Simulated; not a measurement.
# ErCl: from a guess to a relaxed structure

The task: take a trial cell of ErCl to zero force and stress.

Computed with an electronic-structure code (DFT PBE, scalar-relativistic, plane waves, PAW; 4f electrons in the core of a trivalent norm-conserving potential, unless a step's input says otherwise).

## (1) The starting structure

It takes space group F-43m (No. 216, cubic). Conventional cell: a = 6.406 Å, b = 6.406 Å, c = 6.406 Å, α = 90.00°, β = 90.00°, γ = 90.00°. Around Er (site symmetry -43m) lie 4 Cl at 2.77 Å. Cl (site symmetry -43m) is surrounded by 4 Er at 2.77 Å.

Structure file:

```xyz
2
Lattice="0.0000 3.2031 3.2031 3.2031 0.0000 3.2031 3.2031 3.2031 0.0000" Properties=species:S:1:pos:R:3 pbc="T T T"
Er    4.8047    4.8047    4.8047
Cl    0.0000    0.0000    0.0000
```

Recipe of the guess: species swapped into a database cell of SiGe (F-43m, No. 216), with Cl on the Si sites and Er on the Ge sites. The dimensions are guesses.

## (2) The guess as it stands, on a coarse mesh

Input file input.yaml:

```yaml
crystal:
  lattice:
    - [0.0, 3.20310578, 3.20310578]
    - [3.20310578, 0.0, 3.20310578]
    - [3.20310578, 3.20310578, 0.0]
  atoms:
    - { symbol: Er, position: [0.75, 0.75, 0.75] }
    - { symbol: Cl, position: [0.0, 0.0, 0.0] }
basis:
  ecutwfc: 770
kpoints:
  mp_grid: { grid: [6, 6, 6] }
hamiltonian:
  xc: pbe
  pseudopotentials:
    kind: paw
    paw: { Er: "pseudopotentials/pbe/nc/lanthanide_3plus/Er.nc.paw" }
scf:
  occupations: { method: gaussian, width: 0.1 }
  lower_state_search: "off"
output:
  forces: true
  stress: true
  eigenvalues: true
```

Run with:

```console
$ dft run input.yaml --threads 1 --pin off --max-ram 2560MiB --backend cpu --events-out ev --progress --plain --runs-dir out
```

The program printed:

```text
Warning: RAYON_NUM_THREADS=1 ignored (pool sized by the plan → 1); use --threads N
Er: read from a norm-conserving record beside PAW files; such a site has no one-centre terms, and under a hybrid no exact exchange with its core (scaled_semilocal), whatever hamiltonian.pseudopotentials.frozen_core_exchange says
Engine: dft, x86_64-unknown-linux-gnu
Pseudopotentials: kind: paw
Pseudopotential: Er, nc, valence charge 11, recommended cutoff 761.918815 eV (normal), <dir>
Pseudopotential: Cl, paw, valence charge 7, recommended cutoff 420 eV (normal), Cl.paw
Functional definition: PBE
  parameter kappa = 0.804
  parameter beta = 0.06672455060314922
  exchange = pbe_x(kappa = kappa, mu = beta*pi^2/3)
  correlation = pbe_c(beta = beta)
Crystal: 2 atoms, lattice volume = 65.727 Å³
Basis set: ecut = 770 eV, 3143 PW (Γ), exchange–correlation on 90×90×90 points (8 copies of the dense FFT grid, shifted against one another)
Bands: 13, of which v1, the nominal top of the filled ones, is band 9 counted from 1 (8 counted from 0)
Symmetry: 24 space group operations
Space group: F-43m (ITA 216), of the structure as read, at distance tolerance 4.0e-5 Å
k-points: 16 of 216 (time reversal used)
Non-local potential: Er, projectors of the file, l = 0: 2, l = 1: 2, l = 2: 2, l = 3: 1
Non-local potential: Cl, projectors of the file, l = 0: 2, l = 1: 2, l = 2: 2
PAW form: soft (Blöchl's): semilocal exchange-correlation on the pseudo side does not see the compensation charge
PAW one-centre angular grid: Cl, 110 points (default); XC on 64 Gauss nodes
Initial density: superposition of atomic densities (chi_scale 0.1, normalization cell, long waves kept (reshape's long-wave potential 0.00 eV rms))
Initial wavefunctions: pseudopotential atomic-orbital guess
Functional: x = pbe(κ = 0.804, μ = 0.2195149727645171), c = pbe(β = 0.06672455060314922)
SCF iter   1: F=—  HF=-2310.374328 eV  |F-HF|=—  |Δ(HF+E_count)|=         —  Δρ=5.33e-2  dr2=3.52e0  ethr=3.10e-3  ⟨swp⟩=5.6  Hψ=1102  notcnv=0
preconditioner: auto → Kerker (q_TF=auto, 2.199 Å⁻¹)  [metal: Δε(μ)=0.038 eV  Ē_g=5.463 eV  σ=0.100 eV  W_gap=0.21  n_scr=14 (ndim 8)  ℏωp=13.0 eV  f_vac=0.000  D(μ)=2.29/eV (n_scr^D=14)]
SCF iter   2: F=—  HF=-2309.530556 eV  |F-HF|=—  |Δ(HF+E_count)|=   8.44e-1  Δρ=1.99e-2  dr2=5.70e-1  ethr=3.10e-3  ⟨swp⟩=3.0  Hψ=534  notcnv=0
preconditioner: auto → none  [insulator: Δε(μ)=0.249 eV  Ē_g=6.264 eV  σ=0.100 eV  W_gap=0.80  n_scr=14 (ndim 8)  ℏωp=13.0 eV  f_vac=0.000  D(μ)=0.96/eV (n_scr^D=0)  ε∞_Penn≈5.3]
SCF iter   3: F=—  HF=-2309.389656 eV  |F-HF|=—  |Δ(HF+E_count)|=   1.41e-1  Δρ=4.19e-3  dr2=2.00e-2  ethr=3.10e-3  ⟨swp⟩=3.6  Hψ=443  notcnv=0
SCF iter   4: F=—  HF=-2309.389239 eV  |F-HF|=—  |Δ(HF+E_count)|=   4.17e-4  Δρ=9.76e-4  dr2=8.52e-4  ethr=1.11e-4  ⟨swp⟩=2.7  Hψ=366  notcnv=0
SCF iter   5: F=—  HF=-2309.388986 eV  |F-HF|=—  |Δ(HF+E_count)|=   2.52e-4  Δρ=1.07e-4  dr2=9.78e-6  ethr=4.73e-6  ⟨swp⟩=2.9  Hψ=386  notcnv=0
SCF iter   6: F=—  HF=-2309.389029 eV  |F-HF|=—  |Δ(HF+E_count)|=   4.28e-5  Δρ=3.25e-5  dr2=1.29e-6  ethr=5.43e-8  ⟨swp⟩=2.1  Hψ=309  notcnv=0
SCF iter   7: F=—  HF=-2309.389029 eV  |F-HF|=—  |Δ(HF+E_count)|=   2.32e-7  Δρ=1.25e-5  dr2=1.41e-7  ethr=7.14e-9  ⟨swp⟩=2.1  Hψ=296  notcnv=0
SCF iter   8: F=-2309.389029 eV  HF=-2309.389029 eV  |F-HF|=4.87e-10  |Δ(HF+E_count)|=   4.52e-8  Δρ=1.88e-6  dr2=1.72e-9  ethr=5.56e-10  ⟨swp⟩=7.1  Hψ=1114  notcnv=0
SCF 1 converged in 8 iterations: F = -2309.389029 eV  dr2 = 1.72e-9
SCF converged after 8 iterations
Free energy (F): -2309.389029 eV
Harris-Foulkes:  -2309.389029 eV  (|F-HF|=4.87e-10)
Internal energy: -2309.384567 eV  (E = F + TS)
E sigma→0 (E₀):  -2309.386798 eV
Entropy (-TS):   -0.004462 eV (-2.231 meV/atom)
Fermi energy:    7.331617 eV
--- Per-component energies (eV) ---
  E_band       = -214.386077
  E_kinetic    = 460.991898
  E_local      = -1025.979253  (includes V_loc(G=0)·N_el)
  E_nonlocal   = 22.352675
  E_hartree    = 326.178947
  E_xc         = -418.911583
  E_vxc        = -327.312986  (∫ρ·V_xc dr)
  E_paw        = -659.236889  (= ΣΔE_a)
  E_vpaw       = 3.203471  (= ΣTr[D̂ρ^β])
  E_aug_tail   = 0.000006  (compensation charges beyond the density's cutoff)
  E_ewald      = -1014.780369
  E_smearing   = -0.004462  (= −TS)
  E_closure    = -0.000000  (closes the sum)
  Σ components = -2309.389029   (vs F -2309.389029, Δ=0.00e0)
--- Forces (eV/Å), atoms counted from 1 ---
  atom   1  Er     0.00000000    -0.00000000    -0.00000000
  atom   2  Cl     0.00000000    -0.00000000    -0.00000000
  max |Σ_I F_I| component: 1.80e-16 eV/Å
--- Stress (GPa, compression-positive) ---
       -4.075294      -0.000000      -0.000000
       -0.000000      -4.075294      -0.000000
       -0.000000      -0.000000      -4.075294
  P = ⅓ Tr σ = -4.0753 GPa (-40.753 kbar)
--- Band table (eV; the first three rows and the last of 16) ---
  k-point 0: bands = ["-45.7171", "-19.4444", "-19.4444", "-19.4444", "-11.1324", "0.4336", "0.4336", "0.4336", "5.1445", "8.1978", "8.1978", "9.9987", "9.9987"]
  k-point 1: bands = ["-45.7168", "-19.4618", "-19.4464", "-19.4464", "-11.0878", "0.2844", "0.4667", "0.4667", "5.7595", "8.0508", "8.0508", "9.6683", "10.1531"]
  k-point 2: bands = ["-45.7163", "-19.4963", "-19.4503", "-19.4503", "-11.0002", "0.0959", "0.5296", "0.5296", "6.9304", "8.0700", "8.0700", "8.8134", "9.8251"]
  k-point 15: bands = ["-45.7157", "-19.5124", "-19.4699", "-19.4634", "-10.8996", "0.0434", "0.4801", "0.6842", "6.4597", "7.3880", "8.9236", "9.3180", "9.9400"]
```

Run time: 7.9 s. Hardware: 1 thread of Intel Xeon at 2.50GHz (Skylake/Cascade Lake), shared host; peak memory 0.34 GiB.

Read-out: pressure -4.1 GPa, largest force 0.00 eV/Å, gap on this mesh none (metal). A cheap, loose relaxation comes first.

## (3) Coarse relaxation

input.yaml: that of step 2 with these lines changed.

```diff
@@ -24 +24,6 @@
   eigenvalues: true
+relax:
+  adjacent_minimum: "off"
+  f_tol: 0.04
+  max_steps: 70
+  cell: { stress_tol: 0.4 }
```

Run with:

```console
$ dft run input.yaml --threads 1 --pin off --max-ram 2560MiB --backend cpu --events-out ev --progress --plain --runs-dir out
```

The program printed:

```text
Warning: RAYON_NUM_THREADS=1 ignored (pool sized by the plan → 1); use --threads N
Er: read from a norm-conserving record beside PAW files; such a site has no one-centre terms, and under a hybrid no exact exchange with its core (scaled_semilocal), whatever hamiltonian.pseudopotentials.frozen_core_exchange says
Engine: dft, x86_64-unknown-linux-gnu
Pseudopotentials: kind: paw
Pseudopotential: Er, nc, valence charge 11, recommended cutoff 761.918815 eV (normal), <dir>
Pseudopotential: Cl, paw, valence charge 7, recommended cutoff 420 eV (normal), Cl.paw
Functional definition: PBE
  parameter kappa = 0.804
  parameter beta = 0.06672455060314922
  exchange = pbe_x(kappa = kappa, mu = beta*pi^2/3)
  correlation = pbe_c(beta = beta)
Crystal: 2 atoms, lattice volume = 65.727 Å³
Basis set: ecut = 770 eV, 3143 PW (Γ), exchange–correlation on 90×90×90 points (8 copies of the dense FFT grid, shifted against one another)
Bands: 13, of which v1, the nominal top of the filled ones, is band 9 counted from 1 (8 counted from 0)
Symmetry: 24 space group operations
Space group: F-43m (ITA 216), of the structure as read, at distance tolerance 4.0e-5 Å
k-points: 16 of 216 (time reversal used)
Non-local potential: Er, projectors of the file, l = 0: 2, l = 1: 2, l = 2: 2, l = 3: 1
Non-local potential: Cl, projectors of the file, l = 0: 2, l = 1: 2, l = 2: 2
PAW form: soft (Blöchl's): semilocal exchange-correlation on the pseudo side does not see the compensation charge
PAW one-centre angular grid: Cl, 110 points (default); XC on 64 Gauss nodes
Initial density: superposition of atomic densities (chi_scale 0.1, normalization cell, long waves kept (reshape's long-wave potential 0.00 eV rms))
Initial wavefunctions: pseudopotential atomic-orbital guess
Functional: x = pbe(κ = 0.804, μ = 0.2195149727645171), c = pbe(β = 0.06672455060314922)
SCF iter   1: F=—  HF=-2310.374328 eV  |F-HF|=—  |Δ(HF+E_count)|=         —  Δρ=5.33e-2  dr2=3.52e0  ethr=3.10e-3  ⟨swp⟩=5.6  Hψ=1102  notcnv=0
preconditioner: auto → Kerker (q_TF=auto, 2.199 Å⁻¹)  [metal: Δε(μ)=0.038 eV  Ē_g=5.463 eV  σ=0.100 eV  W_gap=0.21  n_scr=14 (ndim 8)  ℏωp=13.0 eV  f_vac=0.000  D(μ)=2.29/eV (n_scr^D=14)]
SCF iter   2: F=—  HF=-2309.530558 eV  |F-HF|=—  |Δ(HF+E_count)|=   8.44e-1  Δρ=1.99e-2  dr2=5.70e-1  ethr=3.10e-3  ⟨swp⟩=3.0  Hψ=534  notcnv=0
preconditioner: auto → none  [insulator: Δε(μ)=0.249 eV  Ē_g=6.264 eV  σ=0.100 eV  W_gap=0.80  n_scr=14 (ndim 8)  ℏωp=13.0 eV  f_vac=0.000  D(μ)=0.96/eV (n_scr^D=0)  ε∞_Penn≈5.3]
SCF iter   3: F=—  HF=-2309.389660 eV  |F-HF|=—  |Δ(HF+E_count)|=   1.41e-1  Δρ=4.19e-3  dr2=2.00e-2  ethr=3.10e-3  ⟨swp⟩=3.6  Hψ=443  notcnv=0
SCF iter   4: F=—  HF=-2309.389242 eV  |F-HF|=—  |Δ(HF+E_count)|=   4.18e-4  Δρ=9.76e-4  dr2=8.52e-4  ethr=1.11e-4  ⟨swp⟩=2.7  Hψ=367  notcnv=0
SCF iter   5: F=—  HF=-2309.388989 eV  |F-HF|=—  |Δ(HF+E_count)|=   2.53e-4  Δρ=1.07e-4  dr2=9.78e-6  ethr=4.73e-6  ⟨swp⟩=2.9  Hψ=386  notcnv=0
SCF iter   6: F=—  HF=-2309.389029 eV  |F-HF|=—  |Δ(HF+E_count)|=   3.99e-5  Δρ=3.25e-5  dr2=1.28e-6  ethr=5.43e-8  ⟨swp⟩=2.1  Hψ=309  notcnv=0
SCF iter   7: F=—  HF=-2309.389029 eV  |F-HF|=—  |Δ(HF+E_count)|=   2.32e-7  Δρ=1.25e-5  dr2=1.41e-7  ethr=7.14e-9  ⟨swp⟩=2.1  Hψ=296  notcnv=0
SCF iter   8: F=-2309.389029 eV  HF=-2309.389029 eV  |F-HF|=4.85e-10  |Δ(HF+E_count)|=   4.51e-8  Δρ=1.87e-6  dr2=1.72e-9  ethr=5.56e-10  ⟨swp⟩=7.1  Hψ=1113  notcnv=0
SCF 1 converged in 8 iterations: F = -2309.389029 eV  dr2 = 1.72e-9
relax step   1: F+E_penalty+E_count = -2309.38902877 eV  Δ(F+E_penalty+E_count) = +0.000e0 eV  max|allowed force component| = 5.898e-17 eV/Å  Δτ_max = 0.0000 Å  P = -4.075 GPa  Ω = 65.727 Å³  (8 SCF iters, dr2 threshold 1.00e-7 eV, accepted)
Crystal: 2 atoms, lattice volume = 56.767 Å³
Basis set: ecut = 770 eV, 2733 PW (Γ), exchange–correlation on 90×90×90 points (8 copies of the dense FFT grid, shifted against one another)
Initial density: handed on by an earlier stage of this run
Initial wavefunctions: those handed on with the density
iter 1 solved again at ethr=4.42e-4 eV; its pass at ethr=3.10e-3 eV (dr2=7.96e-2 eV) is discarded
SCF iter   1: F=—  HF=-2309.524440 eV  |F-HF|=—  |Δ(HF+E_count)|=         —  Δρ=8.20e-3  dr2=7.92e-2  ethr=4.42e-4  ⟨swp⟩=1.0  Hψ=1649  notcnv=0
preconditioner: auto → Kerker (q_TF=auto, 2.253 Å⁻¹)  [metal: Δε(μ)=0.094 eV  Ē_g=7.272 eV  σ=0.100 eV  W_gap=0.46  n_scr=14 (ndim 8)  ℏωp=13.9 eV  f_vac=0.000  D(μ)=1.14/eV (n_scr^D=8)]
SCF iter   2: F=—  HF=-2309.504820 eV  |F-HF|=—  |Δ(HF+E_count)|=   1.96e-2  Δρ=4.44e-3  dr2=2.49e-2  ethr=4.40e-4  ⟨swp⟩=1.6  Hψ=232  notcnv=0
preconditioner: auto → none  [insulator: Δε(μ)=0.129 eV  Ē_g=7.373 eV  σ=0.100 eV  W_gap=0.57  n_scr=14 (ndim 8)  ℏωp=13.9 eV  f_vac=0.000  D(μ)=0.96/eV (n_scr^D=0)  ε∞_Penn≈4.6]
SCF iter   3: F=—  HF=-2309.496980 eV  |F-HF|=—  |Δ(HF+E_count)|=   7.84e-3  Δρ=9.61e-4  dr2=7.19e-4  ethr=1.38e-4  ⟨swp⟩=2.9  Hψ=385  notcnv=0
SCF iter   4: F=—  HF=-2309.496854 eV  |F-HF|=—  |Δ(HF+E_count)|=   1.26e-4  Δρ=2.69e-4  dr2=5.35e-5  ethr=3.99e-6  ⟨swp⟩=2.3  Hψ=351  notcnv=0
SCF iter   5: F=—  HF=-2309.496888 eV  |F-HF|=—  |Δ(HF+E_count)|=   3.35e-5  Δρ=5.07e-5  dr2=1.17e-6  ethr=2.97e-7  ⟨swp⟩=2.2  Hψ=361  notcnv=0
SCF iter   6: F=-2309.496889 eV  HF=-2309.496889 eV  |F-HF|=1.18e-8  |Δ(HF+E_count)|=   6.68e-7  Δρ=5.16e-6  dr2=1.54e-8  ethr=1.11e-9  ⟨swp⟩=7.0  Hψ=1175  notcnv=0
SCF 2 converged in 6 iterations: F = -2309.496889 eV  dr2 = 1.54e-8
relax step   2: F+E_penalty+E_count = -2309.49688859 eV  Δ(F+E_penalty+E_count) = -1.079e-1 eV  max|allowed force component| = 8.327e-17 eV/Å  Δτ_max = 0.0000 Å  P = +0.909 GPa  Ω = 56.767 Å³  energy of the carried Pulay correction = +2.021e-4 eV  (6 SCF iters, dr2 threshold 2.00e-7 eV, accepted)
Crystal: 2 atoms, lattice volume = 58.214 Å³
Basis set: ecut = 770 eV, 2741 PW (Γ), exchange–correlation on 90×90×90 points (8 copies of the dense FFT grid, shifted against one another)
iter 1 solved again at ethr=1.64e-5 eV; its pass at ethr=3.10e-3 eV (dr2=2.96e-3 eV) is discarded
SCF iter   1: F=—  HF=-2309.500795 eV  |F-HF|=—  |Δ(HF+E_count)|=         —  Δρ=1.43e-3  dr2=2.53e-3  ethr=1.64e-5  ⟨swp⟩=2.0  Hψ=1550  notcnv=0
preconditioner: auto → none  [insulator: Δε(μ)=0.222 eV  Ē_g=7.394 eV  σ=0.100 eV  W_gap=0.69  n_scr=14 (ndim 8)  ℏωp=13.8 eV  f_vac=0.001  D(μ)=0.75/eV (n_scr^D=0)  ε∞_Penn≈4.5]
SCF iter   2: F=—  HF=-2309.499960 eV  |F-HF|=—  |Δ(HF+E_count)|=   8.35e-4  Δρ=6.31e-4  dr2=2.35e-4  ethr=1.41e-5  ⟨swp⟩=2.9  Hψ=389  notcnv=0
SCF iter   3: F=—  HF=-2309.499903 eV  |F-HF|=—  |Δ(HF+E_count)|=   5.64e-5  Δρ=2.13e-4  dr2=2.74e-5  ethr=1.30e-6  ⟨swp⟩=2.0  Hψ=277  notcnv=0
SCF iter   4: F=—  HF=-2309.499936 eV  |F-HF|=—  |Δ(HF+E_count)|=   3.25e-5  Δρ=7.42e-5  dr2=3.73e-6  ethr=1.52e-7  ⟨swp⟩=1.9  Hψ=303  notcnv=0
SCF iter   5: F=-2309.499936 eV  HF=-2309.499936 eV  |F-HF|=2.40e-8  |Δ(HF+E_count)|=   2.83e-7  Δρ=1.26e-5  dr2=8.97e-8  ethr=1.11e-9  ⟨swp⟩=5.8  Hψ=1237  notcnv=0
SCF 3 converged in 5 iterations: F = -2309.499936 eV  dr2 = 8.97e-8
relax step   3: F+E_penalty+E_count = -2309.49993573 eV  Δ(F+E_penalty+E_count) = -3.047e-3 eV  max|allowed force component| = 5.432e-17 eV/Å  Δτ_max = 0.0000 Å  P = -0.201 GPa  Ω = 58.214 Å³  energy of the carried Pulay correction = +1.675e-4 eV  (5 SCF iters, dr2 threshold 2.00e-7 eV, accepted)
Basis set: ecut = 770 eV, 2741 PW (Γ), exchange–correlation on 80×80×80 points (8 copies of the dense FFT grid, shifted against one another)
Initial wavefunctions: pseudopotential atomic-orbital guess (no wavefunctions were taken with the density)
iter 1 solved again at ethr=4.20e-7 eV; its pass at ethr=3.10e-3 eV (dr2=7.56e-5 eV) is discarded
SCF iter   1: F=—  HF=-2309.499869 eV  |F-HF|=—  |Δ(HF+E_count)|=         —  Δρ=2.56e-5  dr2=1.05e-7  ethr=4.20e-7  ⟨swp⟩=3.4  Hψ=1798  notcnv=0
eigensolver tolerance schedule: the retry pair's looser diagonalisation over-reported the residual by 722.29 of it (diagonalisation noise at 0.11 of the residual, at the tolerance the schedule requests for it); recorded, not acted on — ethr = c·dr2/N_el stays at c = 1.0e-1
preconditioner: auto → none  [insulator: Δε(μ)=0.215 eV  Ē_g=7.359 eV  σ=0.100 eV  W_gap=0.68  n_scr=14 (ndim 8)  ℏωp=13.8 eV  f_vac=0.000  D(μ)=0.77/eV (n_scr^D=0)  ε∞_Penn≈4.5]
SCF iter   2: F=—  HF=-2309.499869 eV  |F-HF|=—  |Δ(HF+E_count)|=   4.21e-7  Δρ=1.29e-5  dr2=2.35e-8  ethr=5.81e-10  ⟨swp⟩=2.4  Hψ=353  notcnv=0
SCF iter   3: F=-2309.499869 eV  HF=-2309.499869 eV  |F-HF|=3.22e-10  |Δ(HF+E_count)|=   7.03e-8  Δρ=8.99e-7  dr2=2.33e-10  ethr=7.11e-12  ⟨swp⟩=4.6  Hψ=1065  notcnv=0
SCF 4 converged in 3 iterations: F = -2309.499869 eV  dr2 = 2.33e-10
relax step   4: F+E_penalty+E_count = -2309.49986912 eV  Δ(F+E_penalty+E_count) = +6.660e-5 eV  max|allowed force component| = 8.674e-17 eV/Å  Δτ_max = 0.0000 Å  P = -0.204 GPa  Ω = 58.214 Å³  stress off target by 2.04e-1 GPa  SCF on the basis re-selected at this cell (its energy is not comparable with the rows above)  (3 SCF iters)
basis re-selected at this cell: Δ(F+E_penalty+E_count) = +6.660e-5 eV, ΔP = -0.003 GPa vs the last step (what re-selecting the basis moved, of the pressure what is left beyond the Pulay correction that the steps carried, after the strain that the cell walked since its last selection, with what the two solves' SCF thresholds leave and, on support functions, any second-order correction that the steps lacked; it is no measure of the basis error at this ecutwfc). The dense FFT grid was sized anew with the basis: this SCF ran on 40×40×40 points, the steps before it on 45×45×45, so part of this shift can come from that change (see relax.cell in the input reference). This SCF's stress stands 2.04e-1 GPa from its target on what of the cell is left free (relax.cell.stress_tol is 4.00e-1 GPa) and its largest allowed force component is 8.67e-17 eV/Å (relax.f_tol is 4.00e-2 eV/Å): within both
SCF converged after 3 iterations
Free energy (F): -2309.499869 eV
Harris-Foulkes:  -2309.499869 eV  (|F-HF|=3.22e-10)
Internal energy: -2309.496035 eV  (E = F + TS)
E sigma→0 (E₀):  -2309.497952 eV
Entropy (-TS):   -0.003834 eV (-1.917 meV/atom)
Fermi energy:    8.533326 eV
--- Per-component energies (eV) ---
  E_band       = -192.304738
  E_kinetic    = 465.003445
  E_local      = -967.484577  (includes V_loc(G=0)·N_el)
  E_nonlocal   = 22.425650
  E_hartree    = 307.017480
  E_xc         = -420.444740
  E_vxc        = -329.388520  (∫ρ·V_xc dr)
  E_paw        = -659.328806  (= ΣΔE_a)
  E_vpaw       = 3.103959  (= ΣTr[D̂ρ^β])
  E_aug_tail   = 0.000006  (compensation charges beyond the density's cutoff)
  E_ewald      = -1056.684493
  E_smearing   = -0.003834  (= −TS)
  E_closure    = 0.000000  (closes the sum)
  Σ components = -2309.499869   (vs F -2309.499869, Δ=0.00e0)
--- Forces (eV/Å), atoms counted from 1 ---
  atom   1  Er     0.00000000    -0.00000000    -0.00000000
  atom   2  Cl     0.00000000     0.00000000     0.00000000
  max |Σ_I F_I| component: 1.60e-16 eV/Å
--- Stress (GPa, compression-positive) ---
       -0.204300       0.000000      -0.000000
        0.000000      -0.204300      -0.000000
       -0.000000       0.000000      -0.204300
  P = ⅓ Tr σ = -0.2043 GPa (-2.043 kbar)
--- Band table (eV; the first three rows and the last of 16) ---
  k-point 0: bands = ["-44.0743", "-17.8576", "-17.8576", "-17.8576", "-10.3209", "1.2599", "1.2599", "1.2599", "6.4735", "9.4872", "9.4872", "11.7155", "11.7155"]
  k-point 1: bands = ["-44.0737", "-17.8915", "-17.8612", "-17.8612", "-10.2499", "1.1030", "1.3069", "1.3069", "7.1517", "9.3072", "9.3072", "11.3781", "11.9620"]
  k-point 2: bands = ["-44.0726", "-17.9577", "-17.8683", "-17.8683", "-10.1116", "0.9242", "1.3955", "1.3955", "8.3496", "9.3383", "9.3383", "10.4157", "11.5255"]
  k-point 15: bands = ["-44.0712", "-17.9904", "-17.9037", "-17.8923", "-9.9528", "0.8507", "1.3806", "1.6418", "7.5153", "8.5677", "10.4064", "10.8877", "11.6848"]
--- Relaxed structure (3 steps of the walk, 3 accepted, 1 SCFs on fresh bases) ---
  F+E_penalty+E_count = -2309.49986912 eV   max|allowed force component| = 8.674e-17 eV/Å   (the final SCF, on the basis selected at the relaxed cell)
  cell:  # Å, volume = 58.2135 Å³
    - [6.674937363093225e-33, 3.076082677266017, 3.076082677266017]
    - [3.076082677266017, 2.3718956813128972e-32, 3.076082677266017]
    - [3.076082677266017, 3.076082677266017, -1.1158864752041341e-32]
  atoms:
    - { symbol: Er, position: [0.75, 0.75, 0.75] }
    - { symbol: Cl, position: [-4.609733153105174e-33, 5.8122722365239144e-34, 4.910367923959859e-33] }
```

It took 37 s on 1 thread of Intel Xeon at 2.50GHz (Skylake/Cascade Lake), shared host; peak memory 0.4 GiB.

Relaxation path:

```csv
step,E - E(step 1) (eV/cell),largest force component (eV/Å),pressure (GPa),volume (Å³)
1,0.0000,0.0000,-4.08,65.73
2,-0.1079,0.0000,0.91,56.77
3,-0.1109,0.0000,-0.20,58.21
4,-0.1108,0.0000,-0.20,58.21
```

Step 1 is the start. Step 4 repeats the geometry before it on a plane-wave basis chosen anew for that cell, so its energy need not be comparable with the rows above.

Lengths and angles in the start's conventional setting:

|  | before | after | change |
| --- | --- | --- | --- |
| a (Å) | 6.406 | 6.152 | -4.0 % |
| b (Å) | 6.406 | 6.152 | -4.0 % |
| c (Å) | 6.406 | 6.152 | -4.0 % |
| volume (Å³/atom) | 32.86 | 29.11 | -11.4 % |
| shortest distance (Å) | 2.774 | 2.664 | -4.0 % |
| space group (0.01 Å) | F-43m | F-43m | same |

Forces and stress were held to the start's 24 operations: a distortion of lower symmetry was not tested.

(Continued in part 2 of 2.)
